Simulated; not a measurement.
**BaS3: a trial structure relaxed**

Aim: relax BaS3 from this start, structure listed in a database for this formula (P-42_1m, No. 113), and see where it ends.

Computed with an electronic-structure code (DFT PBE, scalar-relativistic, plane waves, PAW, unless a step's input says otherwise).

### 1 Starting point

Symmetry: P-42_1m, No. 113, tetragonal system. Conventional cell: a = 6.952 Å, b = 6.952 Å, c = 4.216 Å, α = 90.00°, β = 90.00°, γ = 90.00°. Ba (site symmetry -4) is surrounded by 12 S at 3.25 to 3.59 Å. S (site symmetry m) has 1 S at 2.07 Å as nearest neighbours. Around S (site symmetry 2mm) lie 2 S at 2.07 Å.

Coordinates:

```
CELL_PARAMETERS angstrom
6.95196 0.00000 0.00000
0.00000 6.95196 0.00000
0.00000 0.00000 4.21601
ATOMIC_POSITIONS crystal
Ba 0.50000 0.50000 0.00000
Ba 0.00000 0.00000 0.00000
S 0.67788 0.82212 0.47519
S 0.82212 0.32212 0.52481
S 0.50000 0.00000 0.21151
S 0.00000 0.50000 0.78849
S 0.32212 0.17788 0.47519
S 0.17788 0.67788 0.52481
```

### 2 Quick check of gap, pressure and forces

input.yaml

```yaml
crystal:
  lattice:
    - [6.95195505, 0.0, 0.0]
    - [0.0, 6.95195505, 0.0]
    - [0.0, 0.0, 4.21601149]
  atoms:
    - { symbol: Ba, position: [0.5, 0.5, 0.0] }
    - { symbol: Ba, position: [0.0, 0.0, 0.0] }
    - { symbol: S, position: [0.67787913, 0.82212087, 0.47518716] }
    - { symbol: S, position: [0.82212087, 0.32212087, 0.52481284] }
    - { symbol: S, position: [0.5, 0.0, 0.2115096] }
    - { symbol: S, position: [0.0, 0.5, 0.7884904] }
    - { symbol: S, position: [0.32212087, 0.17787913, 0.47518716] }
    - { symbol: S, position: [0.17787913, 0.67787913, 0.52481284] }
basis:
  ecutwfc: 420
kpoints:
  mp_grid: { grid: [4, 4, 4] }
hamiltonian:
  xc: pbe
scf:
  occupations: { method: gaussian, width: 0.1 }
  lower_state_search: "off"
output:
  forces: true
  stress: true
  eigenvalues: true
```

The run is started by

```bash
dft run input.yaml --threads 1 --pin off --max-ram 2560MiB --backend cpu --events-out ev --progress --plain --runs-dir out
```

Standard output (excerpt; [...] marks lines left out):

```text
[...]
SCF converged after 6 iterations
Free energy (F): -17320.131552 eV
[...]
E sigma→0 (E₀):  -17320.131552 eV
Fermi energy:    7.527148 eV
[...]
--- Forces (eV/Å), atoms counted from 1 ---
  atom   1  Ba    -0.00000000    -0.00000000     0.00000000
  atom   2  Ba    -0.00000000     0.00000000     0.00000000
  atom   3  S      0.19502063    -0.19502063     0.13529025
  atom   4  S     -0.19502063    -0.19502063    -0.13529025
  atom   5  S      0.00000000     0.00000000    -0.30494235
  atom   6  S      0.00000000    -0.00000000     0.30494235
  atom   7  S     -0.19502063     0.19502063     0.13529025
  atom   8  S      0.19502063     0.19502063    -0.13529025
[...]
--- Stress (GPa, compression-positive) ---
        0.636865       0.000000       0.000000
        0.000000       0.636865      -0.000000
        0.000000      -0.000000       0.462337
  P = ⅓ Tr σ = 0.5787 GPa (5.787 kbar)
--- Band table (eV; the first three rows and the last of 18) ---
[...]
```

Wall time 4.8 s (1 thread of Intel Xeon 6975P-C (Granite Rapids), shared host); peak memory 0.43 GiB.

The probe gives pressure 0.6 GPa, largest force 0.31 eV/Å, gap on this mesh 1.47 eV. By this gap the next run takes a mesh of 4×4×6 and a smearing of 0.02 eV.

### 3 Full relaxation

input.yaml, as its differences from that of step 2:

```diff
@@ -17,3 +17,3 @@
 kpoints:
-  mp_grid: { grid: [4, 4, 4] }
+  mp_grid: { grid: [4, 4, 6] }
 hamiltonian:
@@ -21,4 +21,3 @@
 scf:
-  occupations: { method: gaussian, width: 0.1 }
-  lower_state_search: "off"
+  occupations: { method: gaussian, width: 0.02 }
 output:
@@ -27 +26,6 @@
   eigenvalues: true
+relax:
+  adjacent_minimum: "off"
+  f_tol: 0.01
+  max_steps: 80
+  cell: { stress_tol: 0.05 }
```

The run is started by

```bash
dft run input.yaml --threads 1 --pin off --max-ram 2560MiB --backend cpu --events-out ev --progress --plain --runs-dir out
```

Standard output:

```text
Warning: RAYON_NUM_THREADS=1 ignored (pool sized by the plan → 1); use --threads N
Engine: dft, x86_64-unknown-linux-gnu
Pseudopotentials: kind: paw
Pseudopotential: Ba, paw, valence charge 10, recommended cutoff 420 eV (normal), Ba.paw
Pseudopotential: S, paw, valence charge 6, recommended cutoff 420 eV (normal), S.paw
Functional definition: PBE
  parameter kappa = 0.804
  parameter beta = 0.06672455060314922
  exchange = pbe_x(kappa = kappa, mu = beta*pi^2/3)
  correlation = pbe_c(beta = beta)
Crystal: 8 atoms, lattice volume = 203.758 Å³
Basis set: ecut = 420 eV, 3995 PW (Γ), exchange–correlation on 96×96×60 points (8 copies of the dense FFT grid, shifted against one another)
Bands: 36, of which v1, the nominal top of the filled ones, is band 28 counted from 1 (27 counted from 0)
Symmetry: 8 space group operations
Space group: P-421m (ITA 113), of the structure as read, at distance tolerance 5.9e-5 Å
k-points: 24 of 96 (time reversal used)
Non-local potential: Ba, projectors of the file, l = 0: 3, l = 1: 2, l = 2: 2, l = 3: 2
Non-local potential: S, projectors of the file, l = 0: 2, l = 1: 2, l = 2: 2
PAW form: soft (Blöchl's): semilocal exchange-correlation on the pseudo side does not see the compensation charge
PAW one-centre angular grid: Ba, 194 points (default); XC on 64 Gauss nodes
PAW one-centre angular grid: S, 110 points (default); XC on 64 Gauss nodes
Initial density: superposition of atomic densities (neutral atoms: chi_scale 0, normalization atom), corrected by the library's trained network
Initial wavefunctions: pseudopotential atomic-orbital guess
Functional: x = pbe(κ = 0.804, μ = 0.2195149727645171), c = pbe(β = 0.06672455060314922)
SCF iter   1: F=—  HF=-17320.133519 eV  |F-HF|=—  |Δ(HF+E_count)|=         —  Δρ=1.93e-3  dr2=8.38e-3  ethr=1.77e-3  ⟨swp⟩=9.3  Hψ=4878  notcnv=0
preconditioner: auto → Resta (q_TF=auto, 2.200 Å⁻¹)  ε∞=4.1  [insulator: Δε(μ)=1.434 eV  Ē_g=10.732 eV  σ=0.020 eV  W_gap=1.00  n_scr=38 (ndim 8)  ℏωp=18.8 eV  f_vac=0.000  D(μ)=0.00/eV (n_scr^D=0)  ε∞_Penn≈4.1]
SCF iter   2: F=—  HF=-17320.132534 eV  |F-HF|=—  |Δ(HF+E_count)|=   9.84e-4  Δρ=9.80e-4  dr2=1.49e-3  ethr=1.50e-5  ⟨swp⟩=2.5  Hψ=1763  notcnv=0  defer=90
SCF iter   3: F=—  HF=-17320.133470 eV  |F-HF|=—  |Δ(HF+E_count)|=   9.36e-4  Δρ=2.93e-4  dr2=1.50e-4  ethr=2.66e-6  ⟨swp⟩=2.6  Hψ=1277  notcnv=0  defer=90
SCF iter   4: F=—  HF=-17320.133638 eV  |F-HF|=—  |Δ(HF+E_count)|=   1.67e-4  Δρ=6.17e-5  dr2=8.27e-6  ethr=2.67e-7  ⟨swp⟩=2.2  Hψ=1224  notcnv=0  defer=90
SCF iter   5: F=—  HF=-17320.133500 eV  |F-HF|=—  |Δ(HF+E_count)|=   1.38e-4  Δρ=1.29e-5  dr2=4.00e-7  ethr=1.48e-8  ⟨swp⟩=2.3  Hψ=1346  notcnv=0  defer=90
SCF iter   6: F=-17320.133500 eV  HF=-17320.133500 eV  |F-HF|=7.09e-9  |Δ(HF+E_count)|=   4.48e-7  Δρ=2.53e-6  dr2=1.80e-8  ethr=1.79e-10  ⟨swp⟩=10.7  Hψ=4208  notcnv=0
SCF 1 converged in 6 iterations: F = -17320.133500 eV  dr2 = 1.80e-8
relax step   1: F+E_penalty+E_count = -17320.13350021 eV  Δ(F+E_penalty+E_count) = +0.000e0 eV  max|allowed force component| = 3.078e-1 eV/Å  Δτ_max = 0.0000 Å  P = +0.573 GPa  Ω = 203.758 Å³  (6 SCF iters, dr2 threshold 1.00e-7 eV, accepted)
Crystal: 8 atoms, lattice volume = 203.477 Å³
Basis set: ecut = 420 eV, 3979 PW (Γ), exchange–correlation on 96×96×60 points (8 copies of the dense FFT grid, shifted against one another)
Initial density: handed on by an earlier stage of this run
Initial wavefunctions: those handed on with the density
iter 1 solved again at ethr=4.66e-6 eV; its pass at ethr=3.10e-3 eV (dr2=2.61e-3 eV) is discarded
SCF iter   1: F=—  HF=-17320.146633 eV  |F-HF|=—  |Δ(HF+E_count)|=         —  Δρ=1.30e-3  dr2=3.09e-3  ethr=4.66e-6  ⟨swp⟩=2.6  Hψ=4596  notcnv=0
preconditioner: auto → Resta (q_TF=auto, 2.200 Å⁻¹)  ε∞=4.1  [insulator: Δε(μ)=1.426 eV  Ē_g=10.688 eV  σ=0.020 eV  W_gap=1.00  n_scr=38 (ndim 8)  ℏωp=18.8 eV  f_vac=0.000  D(μ)=0.00/eV (n_scr^D=0)  ε∞_Penn≈4.1]
SCF iter   2: F=—  HF=-17320.145995 eV  |F-HF|=—  |Δ(HF+E_count)|=   6.38e-4  Δρ=6.27e-4  dr2=5.37e-4  ethr=4.66e-6  ⟨swp⟩=2.0  Hψ=1114  notcnv=0
SCF iter   3: F=—  HF=-17320.146011 eV  |F-HF|=—  |Δ(HF+E_count)|=   1.58e-5  Δρ=1.41e-4  dr2=3.06e-5  ethr=9.60e-7  ⟨swp⟩=2.1  Hψ=1120  notcnv=0
SCF iter   4: F=—  HF=-17320.146015 eV  |F-HF|=—  |Δ(HF+E_count)|=   4.62e-6  Δρ=2.82e-5  dr2=2.63e-6  ethr=5.47e-8  ⟨swp⟩=2.2  Hψ=1267  notcnv=0
SCF iter   5: F=-17320.146015 eV  HF=-17320.146015 eV  |F-HF|=1.17e-7  |Δ(HF+E_count)|=   1.16e-9  Δρ=1.02e-5  dr2=1.97e-7  ethr=1.43e-9  ⟨swp⟩=7.6  Hψ=4019  notcnv=0
SCF 2 converged in 5 iterations: F = -17320.146015 eV  dr2 = 1.97e-7
relax step   2: F+E_penalty+E_count = -17320.14601544 eV  Δ(F+E_penalty+E_count) = -1.252e-2 eV  max|allowed force component| = 1.116e-1 eV/Å  Δτ_max = 0.0213 Å  P = +0.243 GPa  Ω = 203.477 Å³  energy of the carried Pulay correction = +6.794e-6 eV  (5 SCF iters, dr2 threshold 8.00e-7 eV, accepted)
Crystal: 8 atoms, lattice volume = 204.098 Å³
iter 1 solved again at ethr=1.17e-6 eV; its pass at ethr=3.10e-3 eV (dr2=6.53e-4 eV) is discarded
SCF iter   1: F=—  HF=-17320.147330 eV  |F-HF|=—  |Δ(HF+E_count)|=         —  Δρ=5.81e-4  dr2=6.04e-4  ethr=1.17e-6  ⟨swp⟩=3.3  Hψ=4850  notcnv=0
preconditioner: auto → Resta (q_TF=auto, 2.199 Å⁻¹)  ε∞=4.1  [insulator: Δε(μ)=1.426 eV  Ē_g=10.668 eV  σ=0.020 eV  W_gap=1.00  n_scr=38 (ndim 8)  ℏωp=18.7 eV  f_vac=0.000  D(μ)=0.00/eV (n_scr^D=0)  ε∞_Penn≈4.1]
SCF iter   2: F=—  HF=-17320.147242 eV  |F-HF|=—  |Δ(HF+E_count)|=   8.74e-5  Δρ=3.12e-4  dr2=1.63e-4  ethr=1.08e-6  ⟨swp⟩=2.1  Hψ=1320  notcnv=0
SCF iter   3: F=—  HF=-17320.147207 eV  |F-HF|=—  |Δ(HF+E_count)|=   3.58e-5  Δρ=5.47e-5  dr2=9.77e-6  ethr=2.91e-7  ⟨swp⟩=2.8  Hψ=1532  notcnv=0
SCF iter   4: F=—  HF=-17320.147206 eV  |F-HF|=—  |Δ(HF+E_count)|=   8.26e-7  Δρ=1.80e-5  dr2=8.96e-7  ethr=1.74e-8  ⟨swp⟩=2.0  Hψ=1206  notcnv=0
SCF iter   5: F=-17320.147206 eV  HF=-17320.147206 eV  |F-HF|=3.53e-8  |Δ(HF+E_count)|=   4.37e-7  Δρ=4.38e-6  dr2=4.66e-8  ethr=1.39e-9  ⟨swp⟩=6.3  Hψ=3534  notcnv=0
SCF 3 converged in 5 iterations: F = -17320.147206 eV  dr2 = 4.66e-8
relax step   3: F+E_penalty+E_count = -17320.14720616 eV  Δ(F+E_penalty+E_count) = -1.191e-3 eV  max|allowed force component| = 1.486e-2 eV/Å  Δτ_max = 0.0101 Å  P = -0.026 GPa  Ω = 204.098 Å³  energy of the carried Pulay correction = -8.180e-6 eV  (5 SCF iters, dr2 threshold 7.78e-7 eV, accepted)
Crystal: 8 atoms, lattice volume = 203.987 Å³
iter 1 solved again at ethr=7.34e-8 eV; its pass at ethr=3.10e-3 eV (dr2=4.11e-5 eV) is discarded
SCF iter   1: F=—  HF=-17320.147151 eV  |F-HF|=—  |Δ(HF+E_count)|=         —  Δρ=1.59e-4  dr2=4.13e-5  ethr=7.34e-8  ⟨swp⟩=2.7  Hψ=4279  notcnv=0
preconditioner: auto → Resta (q_TF=auto, 2.199 Å⁻¹)  ε∞=4.1  [insulator: Δε(μ)=1.424 eV  Ē_g=10.669 eV  σ=0.020 eV  W_gap=1.00  n_scr=38 (ndim 8)  ℏωp=18.7 eV  f_vac=0.000  D(μ)=0.00/eV (n_scr^D=0)  ε∞_Penn≈4.1]
SCF iter   2: F=—  HF=-17320.147185 eV  |F-HF|=—  |Δ(HF+E_count)|=   3.42e-5  Δρ=8.13e-5  dr2=9.83e-6  ethr=7.34e-8  ⟨swp⟩=2.4  Hψ=1264  notcnv=0
SCF iter   3: F=—  HF=-17320.147264 eV  |F-HF|=—  |Δ(HF+E_count)|=   7.83e-5  Δρ=1.16e-5  dr2=3.51e-7  ethr=1.76e-8  ⟨swp⟩=2.7  Hψ=1524  notcnv=0
SCF iter   4: F=—  HF=-17320.147264 eV  |F-HF|=—  |Δ(HF+E_count)|=   7.81e-9  Δρ=3.72e-6  dr2=4.62e-8  ethr=6.28e-10  ⟨swp⟩=2.0  Hψ=1203  notcnv=0
SCF iter   5: F=-17320.147264 eV  HF=-17320.147264 eV  |F-HF|=2.27e-9  |Δ(HF+E_count)|=   5.67e-9  Δρ=1.38e-6  dr2=4.38e-9  ethr=2.46e-11  ⟨swp⟩=5.0  Hψ=3142  notcnv=0
SCF 4 converged in 5 iterations: F = -17320.147264 eV  dr2 = 4.38e-9
relax step   4: F+E_penalty+E_count = -17320.14726351 eV  Δ(F+E_penalty+E_count) = -5.735e-5 eV  max|allowed force component| = 1.029e-3 eV/Å  Δτ_max = 0.0017 Å  P = +0.001 GPa  Ω = 203.987 Å³  energy of the carried Pulay correction = -5.511e-6 eV  (5 SCF iters, dr2 threshold 1.38e-8 eV, accepted)
Initial wavefunctions: pseudopotential atomic-orbital guess (no wavefunctions were taken with the density)
iter 1 solved again at ethr=2.21e-7 eV; its pass at ethr=3.10e-3 eV (dr2=1.24e-4 eV) is discarded
SCF iter   1: F=—  HF=-17320.147142 eV  |F-HF|=—  |Δ(HF+E_count)|=         —  Δρ=2.01e-6  dr2=7.60e-9  ethr=2.21e-7  ⟨swp⟩=3.3  Hψ=7410  notcnv=0
eigensolver tolerance schedule: the retry pair's looser diagonalisation over-reported the residual by 16305.58 of it (diagonalisation noise at an unbounded share of the residual, at the tolerance the schedule requests for it); recorded, not acted on — ethr = c·dr2/N_el stays at c = 1.0e-1
SCF iter   2: F=—  HF=-17320.147268 eV  |F-HF|=—  |Δ(HF+E_count)|=   1.26e-4  Δρ=1.11e-6  dr2=2.05e-9  ethr=1.36e-11  ⟨swp⟩=3.3  Hψ=2188  notcnv=0
SCF iter   3: F=—  HF=-17320.147268 eV  |F-HF|=—  |Δ(HF+E_count)|=   3.96e-9  Δρ=6.21e-7  dr2=7.96e-10  ethr=3.66e-12  ⟨swp⟩=1.1  Hψ=867  notcnv=0
SCF iter   4: F=-17320.147268 eV  HF=-17320.147268 eV  |F-HF|=6.55e-11  |Δ(HF+E_count)|=   1.55e-9  Δρ=2.10e-7  dr2=5.31e-11  ethr=1.00e-12  ⟨swp⟩=3.7  Hψ=3757  notcnv=0
SCF 5 converged in 4 iterations: F = -17320.147268 eV  dr2 = 5.31e-11
relax step   5: F+E_penalty+E_count = -17320.14726819 eV  Δ(F+E_penalty+E_count) = -4.679e-6 eV  max|allowed force component| = 1.034e-3 eV/Å  Δτ_max = 0.0000 Å  P = +0.001 GPa  Ω = 203.987 Å³  stress off target by 2.59e-3 GPa  SCF on the basis re-selected at this cell (its energy is not comparable with the rows above)  (4 SCF iters)
basis re-selected at this cell: Δ(F+E_penalty+E_count) = -4.679e-6 eV, ΔP = -0.000 GPa vs the last step (what re-selecting the basis moved, of the pressure what is left beyond the Pulay correction that the steps carried, after the strain that the cell walked since its last selection, with what the two solves' SCF thresholds leave and, on support functions, any second-order correction that the steps lacked; it is no measure of the basis error at this ecutwfc). This SCF's stress stands 2.59e-3 GPa from its target on what of the cell is left free (relax.cell.stress_tol is 5.00e-2 GPa) and its largest allowed force component is 1.03e-3 eV/Å (relax.f_tol is 1.00e-2 eV/Å): within both
SCF converged after 4 iterations
Free energy (F): -17320.147268 eV
Harris-Foulkes:  -17320.147268 eV  (|F-HF|=6.55e-11)
Internal energy: -17320.147268 eV  (E = F + TS)
E sigma→0 (E₀):  -17320.147268 eV
Fermi energy:    7.428829 eV
--- Per-component energies (eV) ---
  E_band       = -105.360984
  E_kinetic    = 977.616306
  E_local      = -1221.859548  (includes V_loc(G=0)·N_el)
  E_nonlocal   = 285.400124
  E_hartree    = 376.054793
  E_xc         = -920.052068
  E_vxc        = -797.426504  (∫ρ·V_xc dr)
  E_paw        = -14053.119143  (= ΣΔE_a)
  E_vpaw       = -101.200826  (= ΣTr[D̂ρ^β])
  E_aug_tail   = 0.000006  (compensation charges beyond the density's cutoff)
  E_ewald      = -2764.187737
  E_smearing   = -0.000000  (= −TS)
  E_closure    = -0.000000  (closes the sum)
  Σ components = -17320.147268   (vs F -17320.147268, Δ=0.00e0)
--- Forces (eV/Å), atoms counted from 1 ---
  atom   1  Ba    -0.00000000    -0.00000000     0.00000000
  atom   2  Ba    -0.00000000     0.00000000     0.00000000
  atom   3  S      0.00018242    -0.00018242     0.00103405
  atom   4  S     -0.00018242    -0.00018242    -0.00103405
  atom   5  S      0.00000000     0.00000000     0.00005706
  atom   6  S      0.00000000    -0.00000000    -0.00005706
  atom   7  S     -0.00018242     0.00018242     0.00103405
  atom   8  S      0.00018242     0.00018242    -0.00103405
  max |Σ_I F_I| component: 3.60e-17 eV/Å
--- Stress (GPa, compression-positive) ---
        0.000125       0.000000       0.000000
        0.000000       0.000125      -0.000000
        0.000000      -0.000000       0.002586
  P = ⅓ Tr σ = 0.0009 GPa (0.009 kbar)
--- Band table (eV; the first three rows and the last of 24) ---
  k-point 0: bands = ["-20.2250", "-20.2123", "-8.7956", "-8.5454", "-6.6437", "-6.6437", "-5.5058", "-5.5058", "-5.2446", "-5.2225", "-4.6578", "-4.6578", "-3.0135", "-2.9811", "1.4310", "1.4310", "2.6780", "2.8155", "3.2125", "3.2125", "3.3122", "4.6377", "5.1719", "5.3385", "5.3385", "5.4489", "6.7168", "6.7168", "8.1766", "8.1845", "9.5384", "9.5384", "9.7761", "10.5926", "10.6075", "11.0711"]
  k-point 1: bands = ["-20.2168", "-20.2048", "-8.7780", "-8.5077", "-6.5361", "-6.5361", "-5.4823", "-5.4823", "-5.3892", "-5.3581", "-4.7796", "-4.7796", "-3.0612", "-2.9456", "1.3570", "1.3570", "2.2039", "2.7283", "3.1510", "3.1510", "3.5940", "5.0209", "5.1084", "5.2549", "5.2549", "5.5192", "6.5460", "6.5460", "8.1409", "8.5262", "9.7472", "9.7472", "10.0676", "10.7933", "10.9168", "11.1893"]
  k-point 2: bands = ["-20.2004", "-20.1897", "-8.7457", "-8.4291", "-6.2516", "-6.2516", "-5.6312", "-5.6114", "-5.4367", "-5.4367", "-5.0933", "-5.0933", "-3.1479", "-2.9635", "1.2209", "1.2209", "1.7266", "2.5882", "3.0288", "3.0288", "4.1583", "4.7756", "5.0995", "5.0995", "5.1829", "5.6711", "6.2951", "6.2951", "8.6284", "9.1268", "10.1209", "10.1209", "10.9582", "11.0312", "11.2752", "11.6354"]
  k-point 23: bands = ["-20.1869", "-20.1869", "-8.5569", "-8.5569", "-6.4638", "-6.4638", "-5.4945", "-5.4945", "-5.3780", "-5.3780", "-4.9706", "-4.9706", "-3.2613", "-3.2613", "1.0657", "1.0657", "2.1821", "2.1821", "3.1546", "3.1546", "4.2562", "4.2562", "4.6024", "4.6024", "5.3757", "5.3757", "6.3005", "6.3005", "9.0291", "9.0291", "9.9248", "9.9248", "11.4013", "11.4013", "12.0306", "12.0306"]
--- Relaxed structure (4 steps of the walk, 4 accepted, 1 SCFs on fresh bases) ---
  F+E_penalty+E_count = -17320.14726819 eV   max|allowed force component| = 1.034e-3 eV/Å   (the final SCF, on the basis selected at the relaxed cell)
  cell:  # Å, volume = 203.9873 Å³
    - [6.9573599797483014, 0.0, 0.0]
    - [0.0, 6.9573599797483014, 4.7781689695323865e-33]
    - [0.0, 2.897719437456662e-33, 4.214191661690022]
  atoms:
    - { symbol: Ba, position: [0.5000000000000001, 0.5000000000000001, 2.284066289851645e-35] }
    - { symbol: Ba, position: [-3.898911042605067e-21, 5.458475459646776e-20, -2.2840662898516395e-35] }
    - { symbol: S, position: [0.6797703050006055, 0.8202296949993946, 0.4728273997812422] }
    - { symbol: S, position: [0.8202296949993946, 0.3202296949993947, 0.5271726002187579] }
    - { symbol: S, position: [0.5000000000000001, 5.458475459646761e-20, 0.20683837450144196] }
    - { symbol: S, position: [-3.898911042605122e-21, 0.5000000000000001, 0.7931616254985582] }
    - { symbol: S, position: [0.3202296949993947, 0.1797703050006054, 0.4728273997812422] }
    - { symbol: S, position: [0.1797703050006054, 0.6797703050006055, 0.5271726002187579] }
```

Wall time 37 s (1 thread of Intel Xeon 6975P-C (Granite Rapids), shared host); peak memory 0.49 GiB.

Relaxation path:

| step | E - E(step 1) (eV/cell) | largest force component (eV/Å) | pressure (GPa) | volume (Å³) |
| --- | --- | --- | --- | --- |
| 1 | 0.0000 | 0.3078 | 0.57 | 203.76 |
| 2 | -0.0125 | 0.1116 | 0.24 | 203.48 |
| 3 | -0.0137 | 0.0149 | -0.03 | 204.10 |
| 4 | -0.0138 | 0.0010 | 0.00 | 203.99 |
| 5 | -0.0138 | 0.0010 | 0.00 | 203.99 |

Step 1 is the start. Step 5 repeats the geometry before it on a plane-wave basis chosen anew for that cell, so its energy need not be comparable with the rows above.

|  | before | after | change |
| --- | --- | --- | --- |
| a (Å) | 6.952 | 6.957 | +0.1 % |
| b (Å) | 6.952 | 6.957 | +0.1 % |
| c (Å) | 4.216 | 4.214 | 0.0 % |
| volume (Å³/atom) | 25.47 | 25.50 | +0.1 % |
| shortest distance (Å) | 2.072 | 2.094 | +1.1 % |
| space group (0.01 Å) | P-42_1m | P-42_1m | same |

Forces and stress were held to the start's 8 operations: a distortion of lower symmetry was not tested.

### 4 Changing settings: xc lda, chi_scale 0.3, ecutwfc left out

input.yaml

```yaml
crystal:
  lattice:
    - [6.9573599797, 0.0, 0.0]
    - [0.0, 6.9573599797, 0.0]
    - [0.0, 0.0, 4.2141916617]
  atoms:
    - { symbol: Ba, position: [0.5, 0.5, 0.0] }
    - { symbol: Ba, position: [0.0, 0.0, 0.0] }
    - { symbol: S, position: [0.679770305, 0.820229695, 0.4728273998] }
    - { symbol: S, position: [0.820229695, 0.320229695, 0.5271726002] }
    - { symbol: S, position: [0.5, 0.0, 0.2068383745] }
    - { symbol: S, position: [0.0, 0.5, 0.7931616255] }
    - { symbol: S, position: [0.320229695, 0.179770305, 0.4728273998] }
    - { symbol: S, position: [0.179770305, 0.679770305, 0.5271726002] }
kpoints:
  mp_grid: { grid: [4, 4, 6] }
hamiltonian:
  xc: lda
scf:
  occupations: { method: gaussian, width: 0.02 }
  initial_density: { chi_scale: 0.3 }
output:
  forces: true
  eigenvalues: true
  stress: true
```

The run is started by

```bash
dft run input.yaml --threads 1 --pin off --max-ram 2560MiB --backend cpu --events-out ev --progress --plain --runs-dir out
```

Standard output (excerpt; [...] marks lines left out):

```text
Warning: RAYON_NUM_THREADS=1 ignored (pool sized by the plan → 1); use --threads N
[...]
[... 3 set-up lines as earlier in the session ...]
Functional definition: SPW92
[...]
Crystal: 8 atoms, lattice volume = 203.987 Å³
Basis set: ecut = 420 eV, 3995 PW (Γ)
Bands: 36, of which v1, the nominal top of the filled ones, is band 28 counted from 1 (27 counted from 0)
[... 2 set-up lines as earlier in the session ...]
k-points: 24 of 96 (time reversal used)
[...]
SCF iter   1: F=—  HF=-16832.561488 eV  |F-HF|=—  |Δ(HF+E_count)|=         —  Δρ=2.34e-1  dr2=4.25e2  ethr=3.10e-3  ⟨swp⟩=18.8  Hψ=9166  notcnv=0
[...]
SCF iter  11: F=-16785.513945 eV  HF=-16785.513945 eV  |F-HF|=2.84e-10  |Δ(HF+E_count)|=  8.88e-10  Δρ=6.08e-7  dr2=1.14e-9  ethr=3.44e-11  ⟨swp⟩=2.0  Hψ=2643  notcnv=0
[...]
SCF converged after 11 iterations
Free energy (F): -16785.513945 eV
[...]
E sigma→0 (E₀):  -16785.513945 eV
Fermi energy:    7.114724 eV
[...]
--- Forces (eV/Å), atoms counted from 1 ---
  atom   1  Ba    -0.00000000    -0.00000000     0.00000000
  atom   2  Ba    -0.00000000     0.00000000     0.00000000
  atom   3  S     -0.06034183     0.06034183    -0.06687108
  atom   4  S      0.06034183     0.06034183     0.06687108
  atom   5  S      0.00000000     0.00000000     0.15808192
  atom   6  S      0.00000000    -0.00000000    -0.15808192
  atom   7  S      0.06034183    -0.06034183    -0.06687108
  atom   8  S     -0.06034183    -0.06034183     0.06687108
[...]
--- Stress (GPa, compression-positive) ---
       -4.306345       0.000000       0.000000
        0.000000      -4.306345      -0.000000
        0.000000      -0.000000      -4.151716
  P = ⅓ Tr σ = -4.2548 GPa (-42.548 kbar)
--- Band table (eV; the first three rows and the last of 24) ---
[...]
```

Wall time 15 s (1 thread of Intel Xeon 6975P-C (Granite Rapids), shared host); peak memory 0.43 GiB.

| run | ending | energy change | pressure (GPa) | gap (eV) | force (eV/Å) | cycles | time |
| --- | --- | --- | --- | --- | --- | --- | --- |
| step 3 | converged | - | 0.0 | 1.42 | 0.00 | - | 37 s |
| variant | converged | not comparable | -4.3 | 1.26 | 0.16 | 11 | 15 s |

A change of functional puts the total energy on another scale; the pressure goes from 0.0 to -4.3 GPa, the gap on the mesh goes from 1.42 to 1.26 eV and the largest force goes from 0.00 to 0.16 eV/Å. At this fixed cell a lower pressure means that this functional prefers a smaller volume than the reference.

(Part 1 of 2 ends here.)
